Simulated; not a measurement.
Relaxation of a periodic cell of 17 atoms, Mg₈NO₈ (host MgO, host structure Fm-3m, interstitial N), to a largest force component of 0.03 eV/Å in at most 60 steps.

Method: DFT PBE, scalar-relativistic, plane waves, PAW. Settings: PAW set soft_1, cutoff 420 eV, k mesh 3x3x3, gaussian smearing 0.02 eV, spin collinear.

```xyz
17
Lattice="0.0000 4.1230 4.1230 4.1230 0.0000 4.1230 4.1230 4.1230 0.0000" Properties=species:S:1:pos:R:3:forces:R:3
Mg 0.000 0.000 0.000 2.34 -2.36 -2.20
O 2.062 2.062 2.062 0.01 -0.01 -0.01
Mg 2.062 2.062 0.000 -0.03 0.03 -0.05
O 4.123 4.123 2.062 3.72 -3.73 3.76
Mg 2.062 0.000 2.062 -0.07 -0.05 0.03
O 4.123 2.062 4.123 4.33 4.28 -4.24
Mg 4.123 2.062 2.062 0.05 0.07 0.03
O 6.184 4.123 4.123 -4.22 -4.27 -4.17
Mg 0.000 2.062 2.062 2.06 1.98 2.13
O 2.062 4.123 4.123 0.01 0.01 0.01
Mg 2.062 4.123 2.062 -1.92 -1.99 2.05
O 4.123 6.184 4.123 -0.01 -0.01 0.01
Mg 2.062 2.062 4.123 -2.75 2.73 -2.66
O 4.123 4.123 6.184 -0.01 0.01 -0.01
Mg 4.123 4.123 4.123 0.03 -0.03 -0.07
O 6.184 6.184 6.184 -4.00 3.99 4.09
N 7.205 5.169 5.123 0.44 -0.64 1.29
```

**Question.** Where does it end, and by what steps?

**Answer.** It converged. Limits of this set-up: coarse k mesh, a small cell, in which the defect meets its images, a typed lattice constant that wasn't relaxed here. After 5 steps the energy has fallen by 3.653 eV; O6 moved furthest, 0.22 Å.

```
step  energy less start (eV)  largest force component (eV/Å)  accepted
   0                  0.0000                           4.335       yes
   1                 -2.6922                           1.896       yes
   2                 -3.5889                           0.466       yes
   3                 -3.6228                           0.345       yes
   4                 -3.6521                           0.034       yes
   5                 -3.6525                           0.001       yes
```

```xyz
17
Lattice="0.0000 4.1230 4.1230 4.1230 0.0000 4.1230 4.1230 4.1230 0.0000" Properties=species:S:1:pos:R:3
Mg 0.056 -0.056 -0.058
O 2.062 2.061 2.059
Mg 2.067 2.056 0.004
O 4.246 4.000 2.183
Mg 2.067 0.007 2.054
O 4.246 2.186 3.998
Mg 4.116 2.056 2.054
O 6.060 4.000 3.998
Mg 0.056 2.119 2.116
O 2.062 4.125 4.122
Mg 2.004 4.067 2.116
O 4.121 6.184 4.122
Mg 2.004 2.119 4.065
O 4.121 4.125 6.182
Mg 4.116 4.130 4.127
O 6.060 6.309 6.306
N 7.215 5.155 5.152
```

Whether the end is a true minimum wasn't checked by a vibrational analysis.

The run took 31 s on 4 threads of Arm Neoverse V2 (shared host), peak memory 0.64 GiB.
